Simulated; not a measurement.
# SnO2: further runs on the relaxed cell

This session takes SnO2 and sets out to compare with the cell as listed and compute the optical spectrum.

Method: DFT PBE, scalar-relativistic, plane waves, PAW.

1 further run of the same task is left out (set aside as unsound or not needed).

## Step 1: The system as given

Symmetry: P4_2/mnm, No. 136, tetragonal system. Conventional cell: a = 4.827 Å, b = 4.827 Å, c = 3.238 Å, α = 90.00°, β = 90.00°, γ = 90.00°. Sn (site symmetry mmm) is surrounded by 6 O at 2.09 Å. O (site symmetry m2m) has 3 Sn at 2.09 Å as nearest neighbours.

As a file:

```
Sn O
1.0
    -3.23826    3.41349    3.41351
     3.23826   -3.41349    3.41351
     3.23826    3.41349   -3.41351
Sn O
4 8
Direct
  0.00000 0.25000 0.75000
  0.00000 0.75000 0.25000
  0.50000 0.50000 0.50000
  0.50000 0.00000 0.00000
  0.19342 0.19342 0.50000
  0.69342 0.75000 0.94342
  0.19342 0.69342 0.00000
  0.30658 0.75000 0.55658
  0.69342 0.25000 0.44342
  0.30658 0.25000 0.05658
  0.80658 0.30658 0.00000
  0.80658 0.80658 0.50000
```

It goes back to an entry of the Materials Project, which need not be the stable form.

This cell was relaxed beforehand with the same method: volume 12.58 Å³/atom, gap on the mesh 0.68 eV.

## Step 2: The cell as listed, for comparison

input.yaml

```yaml
crystal:
  lattice:
    - [-3.248897, 3.41447, 3.414021]
    - [3.248897, -3.41447, 3.414021]
    - [3.248897, 3.41447, -3.414021]
  atoms:
    - { symbol: Sn, position: [0.996401, 0.246401, 0.75] }
    - { symbol: Sn, position: [0.003599, 0.753599, 0.25] }
    - { symbol: Sn, position: [0.5, 0.5, 0.5] }
    - { symbol: Sn, position: [0.5, 0.0, 0.0] }
    - { symbol: O, position: [0.193504, 0.196226, 0.502722] }
    - { symbol: O, position: [0.697565, 0.75406, 0.943505] }
    - { symbol: O, position: [0.193504, 0.690782, 0.997278] }
    - { symbol: O, position: [0.310555, 0.75406, 0.556495] }
    - { symbol: O, position: [0.689445, 0.24594, 0.443505] }
    - { symbol: O, position: [0.302435, 0.24594, 0.056495] }
    - { symbol: O, position: [0.806496, 0.309218, 0.002722] }
    - { symbol: O, position: [0.806496, 0.803774, 0.497278] }
basis:
  ecutwfc: 420
kpoints:
  mp_grid: { grid: [6, 6, 6] }
hamiltonian:
  xc: pbe
scf:
  occupations: { method: gaussian, width: 0.02 }
output:
  forces: true
  stress: true
  eigenvalues: true
  populations: true
```

Launch:

```
$ dft run input.yaml --threads 2 --pin off --max-ram 5120MiB --backend cpu --events-out ev --progress --plain --runs-dir out
```

The log of the run, shortened:

```text
Warning: RAYON_NUM_THREADS=2 ignored (pool sized by the plan → 2); use --threads N
[...]
Pseudopotentials: kind: paw
Pseudopotential: Sn, paw, valence charge 14, recommended cutoff 420 eV (normal), Sn.paw
Pseudopotential: O, paw, valence charge 6, recommended cutoff 420 eV (normal), O.paw
Functional definition: PBE
[...]
Crystal: 12 atoms, lattice volume = 151.491 Å³
Basis set: ecut = 420 eV, 2975 PW (Γ), exchange–correlation on 80×80×80 points (8 copies of the dense FFT grid, shifted against one another)
Bands: 64, of which v1, the nominal top of the filled ones, is band 52 counted from 1 (51 counted from 0)
Symmetry: 8 space group operations
Space group: Imma (ITA 74), of the structure as read, at distance tolerance 5.3e-5 Å
k-points: 46 of 216
[...]
SCF iter   1: F=—  HF=-28635.929532 eV  |F-HF|=—  |Δ(HF+E_count)|=         —  Δρ=1.39e-3  dr2=1.46e-3  ethr=1.77e-3  ⟨swp⟩=6.2  Hψ=11703  notcnv=0  defer=21
[...]
SCF iter   7: F=-28635.932327 eV  HF=-28635.932327 eV  |F-HF|=1.99e-8  |Δ(HF+E_count)|=   3.71e-9  Δρ=4.80e-6  dr2=2.94e-8  ethr=9.62e-11  ⟨swp⟩=5.0  Hψ=9656  notcnv=0
[...]
SCF converged after 7 iterations
Free energy (F): -28635.932327 eV
[...]
E sigma→0 (E₀):  -28635.932327 eV
Fermi energy:    9.001745 eV
[...]
--- Forces (eV/Å), atoms counted from 1 ---
  atom   1  Sn     0.00000000     0.00000000     0.05899105
  atom   2  Sn     0.00000000     0.00000000    -0.05899105
  atom   3  Sn     0.00000000     0.00000000     0.00000000
  atom   4  Sn    -0.00000000     0.00000000     0.00000000
  atom   5  O     -0.03298831     0.00000000    -0.03108005
  atom   6  O      0.00000000    -0.03174220    -0.03266143
  atom   7  O      0.03298831     0.00000000    -0.03108005
  atom   8  O      0.00000000     0.03174220    -0.03266143
[...]
--- Stress (GPa, compression-positive) ---
       -1.367694       0.000000       0.000000
        0.000000      -0.555708       0.000000
        0.000000       0.000000      -0.526369
  P = ⅓ Tr σ = -0.8166 GPa (-8.166 kbar)
--- Band table (eV; the first three rows and the last of 46) ---
[...]
--- Löwdin populations: 12 sites ---
  site symbol       q [e]
     0     Sn     12.2850
     1     Sn     12.2850
     2     Sn     12.2851
     3     Sn     12.2851
     4      O      6.7940
     5      O      6.7940
     6      O      6.7940
     7      O      6.7940
     8      O      6.7940
     9      O      6.7940
    10      O      6.7940
    11      O      6.7940
  spilling = 0.004885 (of n_electrons = 104.000000)
```

It took 18 s on 2 threads of Arm Neoverse V1, shared host; peak memory 0.63 GiB.

By site:

```tsv
atom	Löwdin electrons
Sn1	12.28
Sn2	12.28
Sn3	12.29
Sn4	12.29
O5	6.79
O6	6.79
O7	6.79
O8	6.79
O9	6.79
O10	6.79
O11	6.79
O12	6.79
```

The Löwdin counts miss 0.51 of the 104 electrons, which the atomic orbitals do not span, so they are no charges.

## Step 3: Variant: occupations.width 0.01, dr2_threshold 1.0e-09

Edit input.yaml of step 2 so:

```diff
@@ -25,7 +25,7 @@
 scf:
-  occupations: { method: gaussian, width: 0.02 }
+  occupations: { method: gaussian, width: 0.01 }
+  convergence: { dr2_threshold: 1.0e-09 }
 output:
   forces: true
+  eigenvalues: true
   stress: true
-  eigenvalues: true
-  populations: true
```

Launch:

```
$ dft run input.yaml --threads 2 --pin off --max-ram 5120MiB --backend cpu --events-out ev --progress --plain --runs-dir out
```

The log of the run, shortened:

```text
Warning: RAYON_NUM_THREADS=2 ignored (pool sized by the plan → 2); use --threads N
[...]
Pseudopotentials: kind: paw
Pseudopotential: Sn, paw, valence charge 14, recommended cutoff 420 eV (normal), Sn.paw
Pseudopotential: O, paw, valence charge 6, recommended cutoff 420 eV (normal), O.paw
Functional definition: PBE
[...]
Crystal: 12 atoms, lattice volume = 151.491 Å³
Basis set: ecut = 420 eV, 2975 PW (Γ), exchange–correlation on 80×80×80 points (8 copies of the dense FFT grid, shifted against one another)
Bands: 64, of which v1, the nominal top of the filled ones, is band 52 counted from 1 (51 counted from 0)
Symmetry: 8 space group operations
Space group: Imma (ITA 74), of the structure as read, at distance tolerance 5.3e-5 Å
k-points: 46 of 216
[...]
SCF iter   1: F=—  HF=-28635.929682 eV  |F-HF|=—  |Δ(HF+E_count)|=         —  Δρ=1.39e-3  dr2=1.46e-3  ethr=1.77e-3  ⟨swp⟩=6.2  Hψ=11655  notcnv=0  defer=21
[...]
SCF iter   9: F=-28635.932327 eV  HF=-28635.932327 eV  |F-HF|=2.55e-11  |Δ(HF+E_count)|=  7.93e-10  Δρ=1.37e-7  dr2=3.35e-11  ethr=1.00e-12  ⟨swp⟩=9.0  Hψ=11121  notcnv=0
[...]
SCF converged after 9 iterations
Free energy (F): -28635.932327 eV
[...]
E sigma→0 (E₀):  -28635.932327 eV
Fermi energy:    9.001742 eV
[...]
--- Forces (eV/Å), atoms counted from 1 ---
  atom   1  Sn     0.00000000     0.00000000     0.05899101
  atom   2  Sn     0.00000000     0.00000000    -0.05899101
  atom   3  Sn     0.00000000     0.00000000    -0.00000000
  atom   4  Sn     0.00000000     0.00000000     0.00000000
  atom   5  O     -0.03298762     0.00000000    -0.03110268
  atom   6  O      0.00000000    -0.03173103    -0.03266042
  atom   7  O      0.03298762     0.00000000    -0.03110268
  atom   8  O      0.00000000     0.03173103    -0.03266042
[...]
--- Stress (GPa, compression-positive) ---
       -1.367590       0.000000       0.000000
        0.000000      -0.555432       0.000000
        0.000000       0.000000      -0.526435
  P = ⅓ Tr σ = -0.8165 GPa (-8.165 kbar)
--- Band table (eV; the first three rows and the last of 46) ---
[...]
```

Wall time 15 s (2 threads of Arm Neoverse V1, shared host); peak memory 0.63 GiB.

```tsv
run	ending	energy change	pressure (GPa)	gap (eV)	force (eV/Å)	cycles	time
step 2	converged	0	-0.8	0.63	0.06	7	18 s
variant	converged	0.0 meV/atom (σ→0)	-0.8	0.63	0.06	9	15 s
```

The changed input (smearing and convergence setting) leaves the energy the same to the digits printed. Cost: 9 SCF cycles against 7.

## Step 4: Atoms relaxed in the listed cell

Edit input.yaml of step 2 so:

```diff
@@ -30,2 +30,5 @@
   eigenvalues: true
-  populations: true
+relax:
+  adjacent_minimum: "off"
+  f_tol: 0.01
+  max_steps: 40
```

Launch:

```
$ dft run input.yaml --threads 2 --pin off --max-ram 5120MiB --backend cpu --events-out ev --progress --plain --runs-dir out
```

The log of the run, shortened:

```text
Warning: output.stress: scf.convergence.dr2_threshold = 1e-7 eV (the SCF's general default) is looser than the 1.2e-9 eV advised for a printed stress (1e-10 eV for each atom of the cell: 12). What an SCF threshold leaves in a stress goes as its square root, and in the free energy as the [...]
Warning: RAYON_NUM_THREADS=2 ignored (pool sized by the plan → 2); use --threads N
[...]
Pseudopotentials: kind: paw
Pseudopotential: Sn, paw, valence charge 14, recommended cutoff 420 eV (normal), Sn.paw
Pseudopotential: O, paw, valence charge 6, recommended cutoff 420 eV (normal), O.paw
Functional definition: PBE
[...]
Crystal: 12 atoms, lattice volume = 151.491 Å³
Basis set: ecut = 420 eV, 2975 PW (Γ), exchange–correlation on 80×80×80 points (8 copies of the dense FFT grid, shifted against one another)
Bands: 64, of which v1, the nominal top of the filled ones, is band 52 counted from 1 (51 counted from 0)
Symmetry: 8 space group operations
Space group: Imma (ITA 74), of the structure as read, at distance tolerance 5.3e-5 Å
k-points: 46 of 216
[...]
--- Band table (eV; the first three rows and the last of 46) ---
[...]
--- Relaxed structure (4 steps of the walk, 4 accepted, 0 SCFs on fresh bases) ---
  F+E_penalty+E_count = -28635.93691938 eV   max|allowed force component| = 4.286e-3 eV/Å
  atoms:
    - { symbol: Sn, position: [0.9999290784080066, 0.2499290784080066, 0.7500000000000001] }
    - { symbol: Sn, position: [7.092159199340031e-5, 0.7500709215919934, 0.24999999999999994] }
    - { symbol: Sn, position: [0.5, 0.5, 0.5] }
    - { symbol: Sn, position: [0.5, 0.0, 0.0] }
    - { symbol: O, position: [0.19325927000397178, 0.19332229484040744, 0.5000630248364357] }
    - { symbol: O, position: [0.6932948404771517, 0.7500371635794127, 0.943257676897739] }
    - { symbol: O, position: [0.1932592700039717, 0.6931962451675361, 0.9999369751635644] }
    - { symbol: O, position: [0.30677948668167376, 0.7500371635794127, 0.5567423231022609] }
    - { symbol: O, position: [0.6932205133183262, 0.2499628364205873, 0.443257676897739] }
    - { symbol: O, position: [0.30670515952284827, 0.24996283642058728, 0.05674232310226096] }
    - { symbol: O, position: [0.8067407299960283, 0.306803754832464, 6.302483643577661e-5] }
    - { symbol: O, position: [0.8067407299960282, 0.8066777051595926, 0.49993697516356433] }
```

Wall time 54 s (2 threads of Arm Neoverse V1, shared host); peak memory 0.64 GiB.

Relaxation path:

```csv
step,energy from step 1 (eV/cell),largest force component (eV/Å)
1,0.0000,0.0590
2,-0.0032,0.0439
3,-0.0046,0.0043
4,-0.0046,0.0043
```

Step 1 is the start.

## Step 5: Changing settings: structure, eigensolver.kind davidson

input.yaml

```yaml
crystal:
  lattice:
    - [-3.248897, 3.41447, 3.414021]
    - [3.248897, -3.41447, 3.414021]
    - [3.248897, 3.41447, -3.414021]
  atoms:
    - { symbol: Sn, position: [0.9999290784, 0.2499290784, 0.75] }
    - { symbol: Sn, position: [7.09216e-05, 0.7500709216, 0.25] }
    - { symbol: Sn, position: [0.5, 0.5, 0.5] }
    - { symbol: Sn, position: [0.5, 0.0, 0.0] }
    - { symbol: O, position: [0.19325927, 0.1933222948, 0.5000630248] }
    - { symbol: O, position: [0.6932948405, 0.7500371636, 0.9432576769] }
    - { symbol: O, position: [0.19325927, 0.6931962452, 0.9999369752] }
    - { symbol: O, position: [0.3067794867, 0.7500371636, 0.5567423231] }
    - { symbol: O, position: [0.6932205133, 0.2499628364, 0.4432576769] }
    - { symbol: O, position: [0.3067051595, 0.2499628364, 0.0567423231] }
    - { symbol: O, position: [0.80674073, 0.3068037548, 6.30248e-05] }
    - { symbol: O, position: [0.80674073, 0.8066777052, 0.4999369752] }
basis:
  ecutwfc: 420
kpoints:
  mp_grid: { grid: [6, 6, 6] }
hamiltonian:
  xc: pbe
scf:
  occupations: { method: gaussian, width: 0.02 }
  eigensolver: { kind: davidson }
output:
  forces: true
  eigenvalues: true
  stress: true
```

Launch:

```
$ dft run input.yaml --threads 2 --pin off --max-ram 5120MiB --backend cpu --events-out ev --progress --plain --runs-dir out
```

The log of the run, shortened:

```text
Warning: RAYON_NUM_THREADS=2 ignored (pool sized by the plan → 2); use --threads N
[...]
Pseudopotentials: kind: paw
Pseudopotential: Sn, paw, valence charge 14, recommended cutoff 420 eV (normal), Sn.paw
Pseudopotential: O, paw, valence charge 6, recommended cutoff 420 eV (normal), O.paw
Functional definition: PBE
[...]
Crystal: 12 atoms, lattice volume = 151.491 Å³
Basis set: ecut = 420 eV, 2975 PW (Γ), exchange–correlation on 80×80×80 points (8 copies of the dense FFT grid, shifted against one another)
Bands: 64, of which v1, the nominal top of the filled ones, is band 52 counted from 1 (51 counted from 0)
Symmetry: 8 space group operations
Space group: Imma (ITA 74), of the structure as read, at distance tolerance 5.3e-5 Å
k-points: 46 of 216
[...]
SCF iter   1: F=—  HF=-28635.931084 eV  |F-HF|=—  |Δ(HF+E_count)|=         —  Δρ=1.35e-3  dr2=1.26e-3  ethr=1.77e-3  ⟨swp⟩=6.5  Hψ=13113  notcnv=0
[...]
SCF iter   7: F=-28635.936919 eV  HF=-28635.936919 eV  |F-HF|=4.28e-8  |Δ(HF+E_count)|=   7.74e-9  Δρ=6.57e-6  dr2=5.10e-8  ethr=1.57e-10  ⟨swp⟩=3.9  Hψ=6026  notcnv=0
[...]
SCF converged after 7 iterations
Free energy (F): -28635.936919 eV
[...]
E sigma→0 (E₀):  -28635.936919 eV
Fermi energy:    9.004923 eV
[...]
--- Forces (eV/Å), atoms counted from 1 ---
  atom   1  Sn     0.00000000     0.00000000     0.00089691
  atom   2  Sn     0.00000000     0.00000000    -0.00089691
  atom   3  Sn     0.00000000     0.00000000    -0.00000000
  atom   4  Sn     0.00000000     0.00000000    -0.00000000
  atom   5  O     -0.00262631     0.00000000     0.00344982
  atom   6  O      0.00000000     0.00427673     0.00078040
  atom   7  O      0.00262631     0.00000000     0.00344982
  atom   8  O      0.00000000    -0.00427673     0.00078040
[...]
--- Stress (GPa, compression-positive) ---
       -1.273415       0.000000       0.000000
        0.000000      -0.505878       0.000000
        0.000000       0.000000      -0.458792
  P = ⅓ Tr σ = -0.7460 GPa (-7.460 kbar)
--- Band table (eV; the first three rows and the last of 46) ---
[...]
```

Wall time 22 s (2 threads of Arm Neoverse V1, shared host); peak memory 0.6 GiB.

```tsv
run	ending	energy change	pressure (GPa)	gap (eV)	force (eV/Å)	cycles	time
step 4	converged	0	-0.7	0.63	0.00	-	54 s
variant	converged	0.0 meV/atom	-0.7	0.63	0.00	7	22 s
```

With the changed solver the energy agrees within 0.5 meV/atom.

(Continued in part 2 of 2.)
